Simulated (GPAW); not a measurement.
Here is a GPAW 26.7.0 calculation.

File run.py:

```python
from ase import Atoms
from ase.eos import EquationOfState
from ase.io import Trajectory
from ase.units import GPa
from gpaw import GPAW, PW

atoms = Atoms(['Ta', 'N'],
              cell=[[0.0, 2.17900131, 2.17900131],
                    [2.17900131, 0.0, 2.17900131],
                    [2.17900131, 2.17900131, 0.0]],
              scaled_positions=[[0.5, 0.5, 0.5],
                                [0.0, 0.0, 0.0]],
              pbc=True)

traj = Trajectory('eos.traj', 'w')
volumes, energies = [], []
for x in [0.94, 0.96, 0.98, 1.0, 1.02, 1.04, 1.06]:
    a = atoms.copy()
    a.set_cell(atoms.cell * x**(1 / 3), scale_atoms=True)
    calc = GPAW(mode=PW(800),
                xc='PBE',
                kpts={'size': (10, 10, 10), 'gamma': True},
                occupations={'name': 'fermi-dirac', 'width': 0.05},
                setups={'Ta': '5'},
                nbands=-10,
                convergence={'density': 1e-05, 'energy': 1e-05},
                maxiter=150,
                txt=f'eos-{x:.2f}.txt')
    a.calc = calc
    energies.append(a.get_potential_energy(force_consistent=True))
    volumes.append(a.get_volume())
    p = -a.get_stress()[:3].mean() / GPa
    calc.write(f'eos-{x:.2f}.gpw')
    traj.write(a)
    print(f'{x:.2f} {volumes[-1]:10.4f} A^3 {energies[-1]:14.6f} eV {p:9.3f} GPa', flush=True)

v0, e0, B = EquationOfState(volumes, energies, eos='birchmurnaghan').fit()
print(f'V0 = {v0:.4f} A^3, E0 = {e0:.6f} eV, B0 = {B / GPa:.2f} GPa')
```

Potentials or basis: GPAW PAW data sets (gpaw-data 1.2.1), other valence, pw.

The run is started by

```bash
$ OMP_NUM_THREADS=1 python run.py
```

Question: Predict the equilibrium volume.

Answer: 11.05 Å³/atom (rough: see the caveat).

Question: What does it give for the bulk modulus?

Answer: 335 GPa (rough).

Energy against volume, from the lowest point:
```tsv
volume (Å³/atom)	energy (meV/atom)
9.725	210.11
9.932	143.78
10.139	91.69
10.346	52.49
10.553	24.96
10.760	7.82
10.967	0.00
```

Caveat: the minimum lies near or beyond the end of the volumes run. Spin-orbit coupling is left out, which matters for the levels of Ta.

The PBE equation of state behind this (2 atoms in its input) took 1.7 min of wall time on one thread of Intel Xeon Platinum 8375C (Ice Lake). The host was shared with other jobs.
